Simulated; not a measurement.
# SrMg2Bi2: one candidate structure

Where does SrMg2Bi2 go from the start given, structure listed in a database for this formula (P-3m1, No. 164)?

Program: an electronic-structure code. Level of theory: DFT PBEsol, scalar-relativistic, plane waves, PAW. These are calculated values, not measurements.

### 1 Starting point

Symmetry: P-3m1, No. 164, trigonal system. The conventional cell has a = 4.830 Å, b = 4.830 Å, c = 7.983 Å, α = 90.00°, β = 90.00°, γ = 120.00°. Around Sr (site symmetry -3m) lie 6 Bi at 3.44 Å. Around Mg (site symmetry 3m) lie 4 Bi at 2.95 to 2.97 Å. Bi (site symmetry 3m) is surrounded by 4 Mg at 2.95 to 2.97 Å and 3 Sr at 3.44 Å.

Structure file:

```cif
data_structure
_symmetry_space_group_name_H-M 'P 1'
_symmetry_Int_Tables_number 1
_cell_length_a 4.8297
_cell_length_b 4.8297
_cell_length_c 7.9829
_cell_angle_alpha 90.000
_cell_angle_beta 90.000
_cell_angle_gamma 120.000
_cell_volume 161.26
loop_
_atom_site_label
_atom_site_type_symbol
_atom_site_fract_x
_atom_site_fract_y
_atom_site_fract_z
_atom_site_occupancy
Sr1 Sr 0.00000 0.00000 0.00000 1
Mg1 Mg 0.66667 0.33333 0.37504 1
Mg2 Mg 0.33333 0.66667 0.62496 1
Bi1 Bi 0.66667 0.33333 0.74673 1
Bi2 Bi 0.33333 0.66667 0.25327 1
```

### 2 Quick check of gap, pressure and forces

Contents of input.yaml:

```yaml
crystal:
  lattice:
    - [4.82971329, 0.0, 0.0]
    - [-2.414856645, 4.1826544022, 0.0]
    - [0.0, 0.0, 7.98288813]
  atoms:
    - { symbol: Sr, position: [0.0, 0.0, 0.0] }
    - { symbol: Mg, position: [0.66666667, 0.33333333, 0.37504416] }
    - { symbol: Mg, position: [0.33333333, 0.66666667, 0.62495584] }
    - { symbol: Bi, position: [0.66666667, 0.33333333, 0.74673486] }
    - { symbol: Bi, position: [0.33333333, 0.66666667, 0.25326514] }
basis:
  ecutwfc: 420
kpoints:
  mp_grid: { grid: [6, 6, 2] }
hamiltonian:
  xc: pbesol
scf:
  occupations: { method: gaussian, width: 0.1 }
  lower_state_search: "off"
output:
  forces: true
  stress: true
  eigenvalues: true
```

On the command line:

```console
$ dft run input.yaml --threads 1 --pin off --max-ram 2560MiB --backend cpu --events-out ev --progress --plain --runs-dir out
```

The log of the run, shortened:

```text
Warning: RAYON_NUM_THREADS=1 ignored (pool sized by the plan → 1); use --threads N
[...]
Pseudopotentials: kind: paw
Pseudopotential: Sr, paw, valence charge 10, recommended cutoff 420 eV (normal), Sr.paw
Pseudopotential: Mg, paw, valence charge 10, recommended cutoff 420 eV (normal), Mg.paw
Pseudopotential: Bi, paw, valence charge 15, recommended cutoff 420 eV (normal), Bi.paw
Functional definition: PBEsol
[...]
Crystal: 5 atoms, lattice volume = 161.262 Å³
Basis set: ecut = 420 eV, 3099 PW (Γ), exchange–correlation on 72×72×108 points (8 copies of the dense FFT grid, shifted against one another)
Bands: 36, of which v1, the nominal top of the filled ones, is band 30 counted from 1 (29 counted from 0)
Symmetry: 12 space group operations
Space group: P-3m1 (ITA 164), of the structure as read, at distance tolerance 5.4e-5 Å
k-points: 14 of 72
[...]
SCF iter   1: F=—  HF=-31803.378952 eV  |F-HF|=—  |Δ(HF+E_count)|=         —  Δρ=2.21e-3  dr2=1.15e-2  ethr=1.77e-3  ⟨swp⟩=8.7  Hψ=2570  notcnv=0
[...]
SCF iter   7: F=-31803.377226 eV  HF=-31803.377226 eV  |F-HF|=6.13e-9  |Δ(HF+E_count)|=   2.54e-7  Δρ=4.11e-6  dr2=5.23e-8  ethr=1.67e-10  ⟨swp⟩=7.4  Hψ=2790  notcnv=0
[...]
SCF converged after 7 iterations
Free energy (F): -31803.377226 eV
[...]
E sigma→0 (E₀):  -31803.377212 eV
Entropy (-TS):   -0.000027 eV (-0.005 meV/atom)
Fermi energy:    7.371131 eV
[...]
--- Forces (eV/Å), atoms counted from 1 ---
  atom   1  Sr     0.00000000     0.00000000     0.00000000
  atom   2  Mg    -0.00000000    -0.00000000    -0.03116853
  atom   3  Mg     0.00000000     0.00000000     0.03116853
  atom   4  Bi     0.00000000    -0.00000000     0.07061204
  atom   5  Bi    -0.00000000     0.00000000    -0.07061204
[...]
--- Stress (GPa, compression-positive) ---
       -0.880287      -0.000000       0.000000
        0.000000      -0.880287      -0.000000
        0.000000      -0.000000      -0.853779
  P = ⅓ Tr σ = -0.8715 GPa (-8.715 kbar)
--- Band table (eV; the first three rows and the last of 14) ---
[...]
```

Wall time 4.7 s (1 thread of Arm Neoverse V2, shared host); peak memory 0.41 GiB.

Read-out: pressure -0.9 GPa, largest force 0.07 eV/Å, gap on this mesh 0.42 eV. The gap decides the next run's mesh: 12×12×6 points and a smearing of 0.02 eV.

### 3 The relaxation

input.yaml: that of step 2 with these lines changed.

```diff
@@ -14,3 +14,3 @@
 kpoints:
-  mp_grid: { grid: [6, 6, 2] }
+  mp_grid: { grid: [12, 12, 6] }
 hamiltonian:
@@ -18,4 +18,3 @@
 scf:
-  occupations: { method: gaussian, width: 0.1 }
-  lower_state_search: "off"
+  occupations: { method: gaussian, width: 0.02 }
 output:
@@ -24 +23,6 @@
   eigenvalues: true
+relax:
+  adjacent_minimum: "off"
+  f_tol: 0.01
+  max_steps: 80
+  cell: { stress_tol: 0.05 }
```

On the command line:

```console
$ dft run input.yaml --threads 1 --pin off --max-ram 2560MiB --backend cpu --events-out ev --progress --plain --runs-dir out
```

The log of the run:

```text
Warning: RAYON_NUM_THREADS=1 ignored (pool sized by the plan → 1); use --threads N
Engine: dft, aarch64-unknown-linux-gnu
[... 5 set-up lines as earlier in the session ...]
  exchange = pbesol_x
  correlation = pbesol_c
Crystal: 5 atoms, lattice volume = 161.262 Å³
Basis set: ecut = 420 eV, 3099 PW (Γ), exchange–correlation on 72×72×108 points (8 copies of the dense FFT grid, shifted against one another)
Bands: 36, of which v1, the nominal top of the filled ones, is band 30 counted from 1 (29 counted from 0)
[... 2 set-up lines as earlier in the session ...]
k-points: 100 of 864
Non-local potential: Sr, projectors of the file, l = 0: 3, l = 1: 2, l = 2: 2
Non-local potential: Mg, projectors of the file, l = 0: 3, l = 1: 2, l = 2: 1
Non-local potential: Bi, projectors of the file, l = 0: 2, l = 1: 2, l = 2: 2, l = 3: 2
PAW form: soft (Blöchl's): semilocal exchange-correlation on the pseudo side does not see the compensation charge
PAW frozen core: Sr, regenerated for the run's functional, and the local potential with it (the file was generated under x = pbe(κ = 0.804, μ = 0.2195149727645171), c = pbe(β = 0.06672455060314922))
PAW frozen core: Mg, regenerated for the run's functional, and the local potential with it (the file was generated under x = pbe(κ = 0.804, μ = 0.2195149727645171), c = pbe(β = 0.06672455060314922))
PAW frozen core: Bi, regenerated for the run's functional, and the local potential with it (the file was generated under x = pbe(κ = 0.804, μ = 0.2195149727645171), c = pbe(β = 0.06672455060314922))
PAW one-centre angular grid: Sr, 110 points (default); XC on 64 Gauss nodes
PAW one-centre angular grid: Mg, 110 points (default); XC on 64 Gauss nodes
PAW one-centre angular grid: Bi, 590 points (default); XC on 64 Gauss nodes
Initial density: superposition of atomic densities (neutral atoms: chi_scale 0, normalization atom), corrected by the library's trained network
Initial wavefunctions: pseudopotential atomic-orbital guess
Functional: x = pbesol(κ = 0.804, μ = 0.12345679012345678), c = pbesol(β = 0.046)
SCF iter   1: F=—  HF=-31803.394989 eV  |F-HF|=—  |Δ(HF+E_count)|=         —  Δρ=2.30e-3  dr2=1.34e-2  ethr=1.77e-3  ⟨swp⟩=9.8  Hψ=19370  notcnv=0
preconditioner: auto → Resta (q_TF=auto, 2.314 Å⁻¹)  ε∞=3.9  [insulator: Δε(μ)=0.416 eV  Ē_g=6.828 eV  σ=0.020 eV  W_gap=1.00  n_scr=34 (ndim 8)  ℏωp=11.7 eV  f_vac=0.024  D(μ)=0.00/eV (n_scr^D=0)  ε∞_Penn≈3.9]
SCF iter   2: F=—  HF=-31803.393884 eV  |F-HF|=—  |Δ(HF+E_count)|=   1.11e-3  Δρ=1.31e-3  dr2=6.12e-3  ethr=2.23e-5  ⟨swp⟩=2.6  Hψ=6365  notcnv=0  defer=142
SCF iter   3: F=—  HF=-31803.393269 eV  |F-HF|=—  |Δ(HF+E_count)|=   6.16e-4  Δρ=4.18e-4  dr2=2.00e-3  ethr=1.02e-5  ⟨swp⟩=3.0  Hψ=5121  notcnv=0  defer=142
SCF iter   4: F=—  HF=-31803.393001 eV  |F-HF|=—  |Δ(HF+E_count)|=   2.68e-4  Δρ=1.73e-4  dr2=2.54e-4  ethr=3.33e-6  ⟨swp⟩=2.0  Hψ=3895  notcnv=0  defer=142
SCF iter   5: F=—  HF=-31803.392991 eV  |F-HF|=—  |Δ(HF+E_count)|=   9.67e-6  Δρ=4.54e-5  dr2=7.42e-6  ethr=4.24e-7  ⟨swp⟩=2.0  Hψ=4181  notcnv=0  defer=142
SCF iter   6: F=—  HF=-31803.393009 eV  |F-HF|=—  |Δ(HF+E_count)|=   1.74e-5  Δρ=1.51e-5  dr2=6.79e-7  ethr=1.24e-8  ⟨swp⟩=2.1  Hψ=5403  notcnv=0  defer=146
SCF iter   7: F=-31803.393009 eV  HF=-31803.393009 eV  |F-HF|=8.18e-9  |Δ(HF+E_count)|=   4.11e-7  Δρ=4.19e-6  dr2=4.45e-8  ethr=1.67e-10  ⟨swp⟩=11.4  Hψ=19288  notcnv=0
SCF 1 converged in 7 iterations: F = -31803.393009 eV  dr2 = 4.45e-8
relax step   1: F+E_penalty+E_count = -31803.39300913 eV  Δ(F+E_penalty+E_count) = +0.000e0 eV  max|allowed force component| = 7.873e-2 eV/Å  Δτ_max = 0.0000 Å  P = -0.865 GPa  Ω = 161.262 Å³  (7 SCF iters, dr2 threshold 1.00e-7 eV, accepted)
Crystal: 5 atoms, lattice volume = 156.903 Å³
Basis set: ecut = 420 eV, 3021 PW (Γ), exchange–correlation on 72×72×108 points (8 copies of the dense FFT grid, shifted against one another)
Initial density: handed on by an earlier stage of this run
Initial wavefunctions: those handed on with the density
iter 1 solved again at ethr=1.25e-5 eV; its pass at ethr=3.10e-3 eV (dr2=7.53e-3 eV) is discarded
SCF iter   1: F=—  HF=-31803.409520 eV  |F-HF|=—  |Δ(HF+E_count)|=         —  Δρ=1.52e-3  dr2=7.87e-3  ethr=1.25e-5  ⟨swp⟩=2.8  Hψ=20447  notcnv=0
preconditioner: auto → Resta (q_TF=auto, 2.324 Å⁻¹)  ε∞=3.9  [insulator: Δε(μ)=0.502 eV  Ē_g=6.911 eV  σ=0.020 eV  W_gap=1.00  n_scr=34 (ndim 8)  ℏωp=11.9 eV  f_vac=0.017  D(μ)=0.00/eV (n_scr^D=0)  ε∞_Penn≈3.9]
SCF iter   2: F=—  HF=-31803.407471 eV  |F-HF|=—  |Δ(HF+E_count)|=   2.05e-3  Δρ=7.36e-4  dr2=1.34e-3  ethr=1.25e-5  ⟨swp⟩=3.0  Hψ=4806  notcnv=0
SCF iter   3: F=—  HF=-31803.407058 eV  |F-HF|=—  |Δ(HF+E_count)|=   4.13e-4  Δρ=1.67e-4  dr2=5.60e-5  ethr=2.24e-6  ⟨swp⟩=2.0  Hψ=5757  notcnv=0
SCF iter   4: F=—  HF=-31803.407087 eV  |F-HF|=—  |Δ(HF+E_count)|=   2.90e-5  Δρ=4.75e-5  dr2=9.85e-6  ethr=9.33e-8  ⟨swp⟩=2.0  Hψ=4680  notcnv=0
SCF iter   5: F=—  HF=-31803.407086 eV  |F-HF|=—  |Δ(HF+E_count)|=   5.58e-7  Δρ=1.43e-5  dr2=7.84e-7  ethr=1.64e-8  ⟨swp⟩=2.0  Hψ=5658  notcnv=0
SCF iter   6: F=-31803.407087 eV  HF=-31803.407087 eV  |F-HF|=1.44e-8  |Δ(HF+E_count)|=   2.03e-7  Δρ=4.60e-6  dr2=5.32e-8  ethr=8.33e-10  ⟨swp⟩=7.8  Hψ=16488  notcnv=0
SCF 2 converged in 6 iterations: F = -31803.407087 eV  dr2 = 5.32e-8
relax step   2: F+E_penalty+E_count = -31803.40708668 eV  Δ(F+E_penalty+E_count) = -1.408e-2 eV  max|allowed force component| = 3.703e-2 eV/Å  Δτ_max = 0.0299 Å  P = -0.013 GPa  Ω = 156.903 Å³  energy of the carried Pulay correction = +2.990e-4 eV  (6 SCF iters, dr2 threshold 5.00e-7 eV, accepted)
Crystal: 5 atoms, lattice volume = 156.815 Å³
Basis set: ecut = 420 eV, 3027 PW (Γ), exchange–correlation on 72×72×108 points (8 copies of the dense FFT grid, shifted against one another)
iter 1 solved again at ethr=5.54e-7 eV; its pass at ethr=3.10e-3 eV (dr2=3.32e-4 eV) is discarded
SCF iter   1: F=—  HF=-31803.407654 eV  |F-HF|=—  |Δ(HF+E_count)|=         —  Δρ=3.63e-4  dr2=3.13e-4  ethr=5.54e-7  ⟨swp⟩=3.0  Hψ=20527  notcnv=0
preconditioner: auto → Resta (q_TF=auto, 2.325 Å⁻¹)  ε∞=3.9  [insulator: Δε(μ)=0.527 eV  Ē_g=6.939 eV  σ=0.020 eV  W_gap=1.00  n_scr=34 (ndim 8)  ℏωp=11.9 eV  f_vac=0.018  D(μ)=0.00/eV (n_scr^D=0)  ε∞_Penn≈3.9]
SCF iter   2: F=—  HF=-31803.407593 eV  |F-HF|=—  |Δ(HF+E_count)|=   6.11e-5  Δρ=1.77e-4  dr2=4.39e-5  ethr=5.21e-7  ⟨swp⟩=2.0  Hψ=5499  notcnv=0
SCF iter   3: F=—  HF=-31803.407626 eV  |F-HF|=—  |Δ(HF+E_count)|=   3.31e-5  Δρ=5.82e-5  dr2=6.51e-6  ethr=7.32e-8  ⟨swp⟩=2.1  Hψ=5717  notcnv=0
SCF iter   4: F=—  HF=-31803.407625 eV  |F-HF|=—  |Δ(HF+E_count)|=   5.28e-7  Δρ=8.23e-6  dr2=2.26e-7  ethr=1.09e-8  ⟨swp⟩=2.0  Hψ=4494  notcnv=0
SCF iter   5: F=-31803.407625 eV  HF=-31803.407625 eV  |F-HF|=1.50e-9  |Δ(HF+E_count)|=  6.44e-10  Δρ=2.37e-6  dr2=1.17e-8  ethr=1.43e-10  ⟨swp⟩=6.5  Hψ=16300  notcnv=0
SCF 3 converged in 5 iterations: F = -31803.407625 eV  dr2 = 1.17e-8
relax step   3: F+E_penalty+E_count = -31803.40762520 eV  Δ(F+E_penalty+E_count) = -5.385e-4 eV  max|allowed force component| = 1.456e-2 eV/Å  Δτ_max = 0.0072 Å  P = +0.032 GPa  Ω = 156.815 Å³  energy of the carried Pulay correction = +3.051e-4 eV  (5 SCF iters, dr2 threshold 8.57e-8 eV, accepted)
Crystal: 5 atoms, lattice volume = 156.910 Å³
iter 1 solved again at ethr=2.87e-8 eV; its pass at ethr=3.10e-3 eV (dr2=1.72e-5 eV) is discarded
SCF iter   1: F=—  HF=-31803.407663 eV  |F-HF|=—  |Δ(HF+E_count)|=         —  Δρ=1.05e-4  dr2=1.49e-5  ethr=2.87e-8  ⟨swp⟩=3.5  Hψ=19420  notcnv=0
preconditioner: auto → Resta (q_TF=auto, 2.324 Å⁻¹)  ε∞=3.9  [insulator: Δε(μ)=0.519 eV  Ē_g=6.936 eV  σ=0.020 eV  W_gap=1.00  n_scr=34 (ndim 8)  ℏωp=11.9 eV  f_vac=0.019  D(μ)=0.00/eV (n_scr^D=0)  ε∞_Penn≈3.9]
SCF iter   2: F=—  HF=-31803.407681 eV  |F-HF|=—  |Δ(HF+E_count)|=   1.87e-5  Δρ=4.92e-5  dr2=3.18e-6  ethr=2.48e-8  ⟨swp⟩=2.0  Hψ=5111  notcnv=0
SCF iter   3: F=—  HF=-31803.407669 eV  |F-HF|=—  |Δ(HF+E_count)|=   1.25e-5  Δρ=8.49e-6  dr2=1.38e-7  ethr=5.30e-9  ⟨swp⟩=2.1  Hψ=5667  notcnv=0
SCF iter   4: F=—  HF=-31803.407669 eV  |F-HF|=—  |Δ(HF+E_count)|=   7.61e-9  Δρ=2.64e-6  dr2=2.35e-8  ethr=2.21e-11  ⟨swp⟩=6.7  Hψ=16594  notcnv=0
SCF iter   5: F=-31803.407669 eV  HF=-31803.407669 eV  |F-HF|=2.40e-10  |Δ(HF+E_count)|=   1.72e-9  Δρ=6.48e-7  dr2=1.75e-9  ethr=2.21e-11  ⟨swp⟩=5.0  Hψ=12826  notcnv=0
SCF 4 converged in 5 iterations: F = -31803.407669 eV  dr2 = 1.75e-9
relax step   4: F+E_penalty+E_count = -31803.40766872 eV  Δ(F+E_penalty+E_count) = -4.352e-5 eV  max|allowed force component| = 4.623e-4 eV/Å  Δτ_max = 0.0025 Å  P = -0.001 GPa  Ω = 156.910 Å³  energy of the carried Pulay correction = +2.985e-4 eV  (5 SCF iters, dr2 threshold 1.32e-8 eV, accepted)
Initial wavefunctions: pseudopotential atomic-orbital guess (no wavefunctions were taken with the density)
iter 1 solved again at ethr=1.67e-6 eV; its pass at ethr=3.10e-3 eV (dr2=1.00e-3 eV) is discarded
SCF iter   1: F=—  HF=-31803.407334 eV  |F-HF|=—  |Δ(HF+E_count)|=         —  Δρ=2.13e-5  dr2=1.54e-7  ethr=1.67e-6  ⟨swp⟩=3.1  Hψ=28412  notcnv=0
eigensolver tolerance schedule: the retry pair's looser diagonalisation over-reported the residual by 6517.49 of it (diagonalisation noise at an unbounded share of the residual, at the tolerance the schedule requests for it); recorded, not acted on — ethr = c·dr2/N_el stays at c = 1.0e-1
SCF iter   2: F=—  HF=-31803.407355 eV  |F-HF|=—  |Δ(HF+E_count)|=   2.13e-5  Δρ=1.09e-5  dr2=3.71e-8  ethr=2.56e-10  ⟨swp⟩=3.9  Hψ=9864  notcnv=0
SCF iter   3: F=—  HF=-31803.407355 eV  |F-HF|=—  |Δ(HF+E_count)|=   1.02e-8  Δρ=2.39e-6  dr2=2.79e-9  ethr=6.19e-11  ⟨swp⟩=2.0  Hψ=4425  notcnv=0
SCF iter   4: F=—  HF=-31803.407355 eV  |F-HF|=—  |Δ(HF+E_count)|=  7.31e-10  Δρ=3.29e-7  dr2=1.25e-10  ethr=4.64e-12  ⟨swp⟩=2.5  Hψ=5550  notcnv=0
SCF iter   5: F=-31803.407355 eV  HF=-31803.407355 eV  |F-HF|=1.09e-11  |Δ(HF+E_count)|=  2.18e-11  Δρ=8.63e-8  dr2=2.65e-11  ethr=1.00e-12  ⟨swp⟩=5.5  Hψ=14232  notcnv=0
SCF 5 converged in 5 iterations: F = -31803.407355 eV  dr2 = 2.65e-11
relax step   5: F+E_penalty+E_count = -31803.40735521 eV  Δ(F+E_penalty+E_count) = +3.135e-4 eV  max|allowed force component| = 4.741e-4 eV/Å  Δτ_max = 0.0000 Å  P = -0.000 GPa  Ω = 156.910 Å³  stress off target by 1.53e-3 GPa  SCF on the basis re-selected at this cell (its energy is not comparable with the rows above)  (5 SCF iters)
basis re-selected at this cell: Δ(F+E_penalty+E_count) = +3.135e-4 eV, ΔP = +0.001 GPa vs the last step (what re-selecting the basis moved, of the pressure what is left beyond the Pulay correction that the steps carried, after the strain that the cell walked since its last selection, with what the two solves' SCF thresholds leave and, on support functions, any second-order correction that the steps lacked; it is no measure of the basis error at this ecutwfc). This SCF's stress stands 1.53e-3 GPa from its target on what of the cell is left free (relax.cell.stress_tol is 5.00e-2 GPa) and its largest allowed force component is 4.74e-4 eV/Å (relax.f_tol is 1.00e-2 eV/Å): within both
SCF converged after 5 iterations
Free energy (F): -31803.407355 eV
Harris-Foulkes:  -31803.407355 eV  (|F-HF|=1.09e-11)
Internal energy: -31803.407355 eV  (E = F + TS)
E sigma→0 (E₀):  -31803.407355 eV
Fermi energy:    7.707212 eV
--- Per-component energies (eV) ---
  E_band       = -1048.568104
  E_kinetic    = 1005.535405
  E_local      = -7433.680993  (includes V_loc(G=0)·N_el)
  E_nonlocal   = 1513.775056
  E_hartree    = 2530.262522
  E_xc         = -528.198440
  E_vxc        = -523.038226  (∫ρ·V_xc dr)
  E_paw        = -24227.883150  (= ΣΔE_a)
  E_vpaw       = -671.683549  (= ΣTr[D̂ρ^β])
  E_aug_tail   = -0.000933  (compensation charges beyond the density's cutoff)
  E_ewald      = -4663.648398
  E_core_change = 0.431576  (= ΣΔE_core)
  E_smearing   = -0.000000  (= −TS)
  E_closure    = -0.000000  (closes the sum)
  Σ components = -31803.407355   (vs F -31803.407355, Δ=0.00e0)
--- Forces (eV/Å), atoms counted from 1 ---
  atom   1  Sr     0.00000000     0.00000000     0.00000000
  atom   2  Mg     0.00000000     0.00000000    -0.00014250
  atom   3  Mg    -0.00000000    -0.00000000     0.00014250
  atom   4  Bi     0.00000000     0.00000000     0.00047405
  atom   5  Bi     0.00000000    -0.00000000    -0.00047405
  max |Σ_I F_I| component: 9.25e-18 eV/Å
--- Stress (GPa, compression-positive) ---
        0.000287       0.000000       0.000000
       -0.000000       0.000287       0.000000
        0.000000       0.000000      -0.001534
  P = ⅓ Tr σ = -0.0003 GPa (-0.003 kbar)
--- Band table (eV; the first three rows and the last of 100) ---
  k-point 0: bands = ["-68.3831", "-68.3825", "-35.3260", "-35.3260", "-35.3242", "-35.3228", "-35.3228", "-35.3210", "-28.0749", "-14.3704", "-14.3704", "-14.3682", "-14.3682", "-14.3525", "-14.3520", "-14.3317", "-14.3317", "-14.3294", "-14.3294", "-10.1595", "-10.0912", "-10.0912", "-3.4365", "-2.7660", "3.3993", "6.3514", "6.3514", "7.4376", "7.4376", "7.4478", "7.9667", "8.4190", "9.7597", "10.1728", "10.1728", "10.6604"]
  k-point 1: bands = ["-68.3831", "-68.3825", "-35.3260", "-35.3260", "-35.3242", "-35.3228", "-35.3228", "-35.3210", "-28.0749", "-14.3712", "-14.3712", "-14.3674", "-14.3674", "-14.3525", "-14.3521", "-14.3317", "-14.3317", "-14.3295", "-14.3295", "-10.1596", "-10.0912", "-10.0912", "-3.3983", "-2.8183", "3.5454", "6.4001", "6.4001", "6.6420", "7.3340", "7.3340", "8.4163", "8.6838", "9.9539", "10.1249", "10.1249", "10.7697"]
  k-point 2: bands = ["-68.3831", "-68.3825", "-35.3260", "-35.3260", "-35.3242", "-35.3228", "-35.3228", "-35.3210", "-28.0749", "-14.3722", "-14.3722", "-14.3664", "-14.3664", "-14.3524", "-14.3521", "-14.3317", "-14.3317", "-14.3295", "-14.3295", "-10.1599", "-10.0912", "-10.0912", "-3.2912", "-2.9531", "3.9426", "5.7156", "6.5368", "6.5368", "7.0982", "7.0982", "8.4698", "9.0960", "10.0097", "10.0097", "10.6700", "11.1930"]
  k-point 99: bands = ["-68.3828", "-68.3828", "-35.3265", "-35.3259", "-35.3259", "-35.3224", "-35.3212", "-35.3212", "-28.0725", "-14.3706", "-14.3689", "-14.3689", "-14.3635", "-14.3483", "-14.3483", "-14.3301", "-14.3301", "-14.3297", "-14.3295", "-10.1464", "-10.1464", "-10.1226", "-2.6995", "-2.6995", "3.8461", "3.8461", "4.8136", "4.9905", "6.1875", "6.1875", "9.2763", "9.2763", "10.7000", "10.8257", "11.8353", "11.8353"]
--- Relaxed structure (4 steps of the walk, 4 accepted, 1 SCFs on fresh bases) ---
  F+E_penalty+E_count = -31803.40735521 eV   max|allowed force component| = 4.741e-4 eV/Å   (the final SCF, on the basis selected at the relaxed cell)
  cell:  # Å, volume = 156.9098 Å³
    - [4.793381463678036, -1.9367565781015085e-33, 3.6456594411322515e-33]
    - [-2.396690731839018, 4.151190117574615, -3.050639182570127e-18]
    - [3.7661256645749146e-34, -5.82235799994163e-18, 7.88561049935129]
  atoms:
    - { symbol: Sr, position: [-1.0413389607144233e-35, 4.2975929683070357e-35, -6.519157406669585e-20] }
    - { symbol: Mg, position: [0.6666666666666666, 0.33333333333333326, 0.37364366769591595] }
    - { symbol: Mg, position: [0.33333333333333326, 0.6666666666666665, 0.6263563323040839] }
    - { symbol: Bi, position: [0.6666666666666666, 0.33333333333333326, 0.749883621430203] }
    - { symbol: Bi, position: [0.33333333333333326, 0.6666666666666665, 0.2501163785697969] }
```

Wall time 2.6 min (1 thread of Arm Neoverse V2, shared host); peak memory 0.69 GiB.

Step by step:

```csv
step,energy from step 1 (eV/cell),largest force component (eV/Å),pressure (GPa),volume (Å³)
1,0.0000,0.0787,-0.87,161.26
2,-0.0141,0.0370,-0.01,156.90
3,-0.0146,0.0146,0.03,156.82
4,-0.0147,0.0005,0.00,156.91
5,-0.0143,0.0005,0.00,156.91
```

Step 1 is the start. Step 5 repeats the geometry before it on a plane-wave basis chosen anew for that cell, so its energy need not be comparable with the rows above.

|  | before | after | change |
| --- | --- | --- | --- |
| a (Å) | 4.830 | 4.793 | -0.8 % |
| b (Å) | 4.830 | 4.793 | -0.8 % |
| c (Å) | 7.983 | 7.886 | -1.2 % |
| volume (Å³/atom) | 32.25 | 31.38 | -2.7 % |
| shortest distance (Å) | 2.953 | 2.934 | -0.6 % |
| space group (0.01 Å) | P-3m1 | P-3m1 | same |

Forces and stress were held to the start's 12 operations: a distortion of lower symmetry was not tested.

### 4 Results

Formation energies count from the elements, computed with the same settings in runs not shown here.

```
                          quantity                                                                       value
                              cell  a = 4.793 Å, b = 4.793 Å, c = 7.886 Å, α = 90.00°, β = 90.00°, γ = 120.00°
                       space group                                                             P-3m1 (No. 164)
                            volume                                                               31.38 Å³/atom
                   gap on the mesh                                                                     0.52 eV
formation energy from the elements                                                              -0.619 eV/atom
```

**Reading.** The space group stayed P-3m1, and from the first guess the volume went from 32.25 to 31.38 Å³/atom. With -0.62 eV/atom it lies under the elements, which doesn't yet make it stable against other compounds of them. Spin-orbit coupling is left out, which matters for the bands of Bi.

The gaps are Kohn-Sham values of a semilocal functional, not quasiparticle or optical gaps. Such gaps usually fall short of the measured ones; spin-orbit coupling, left out here, narrows gaps with Bi, so the two errors partly cancel.
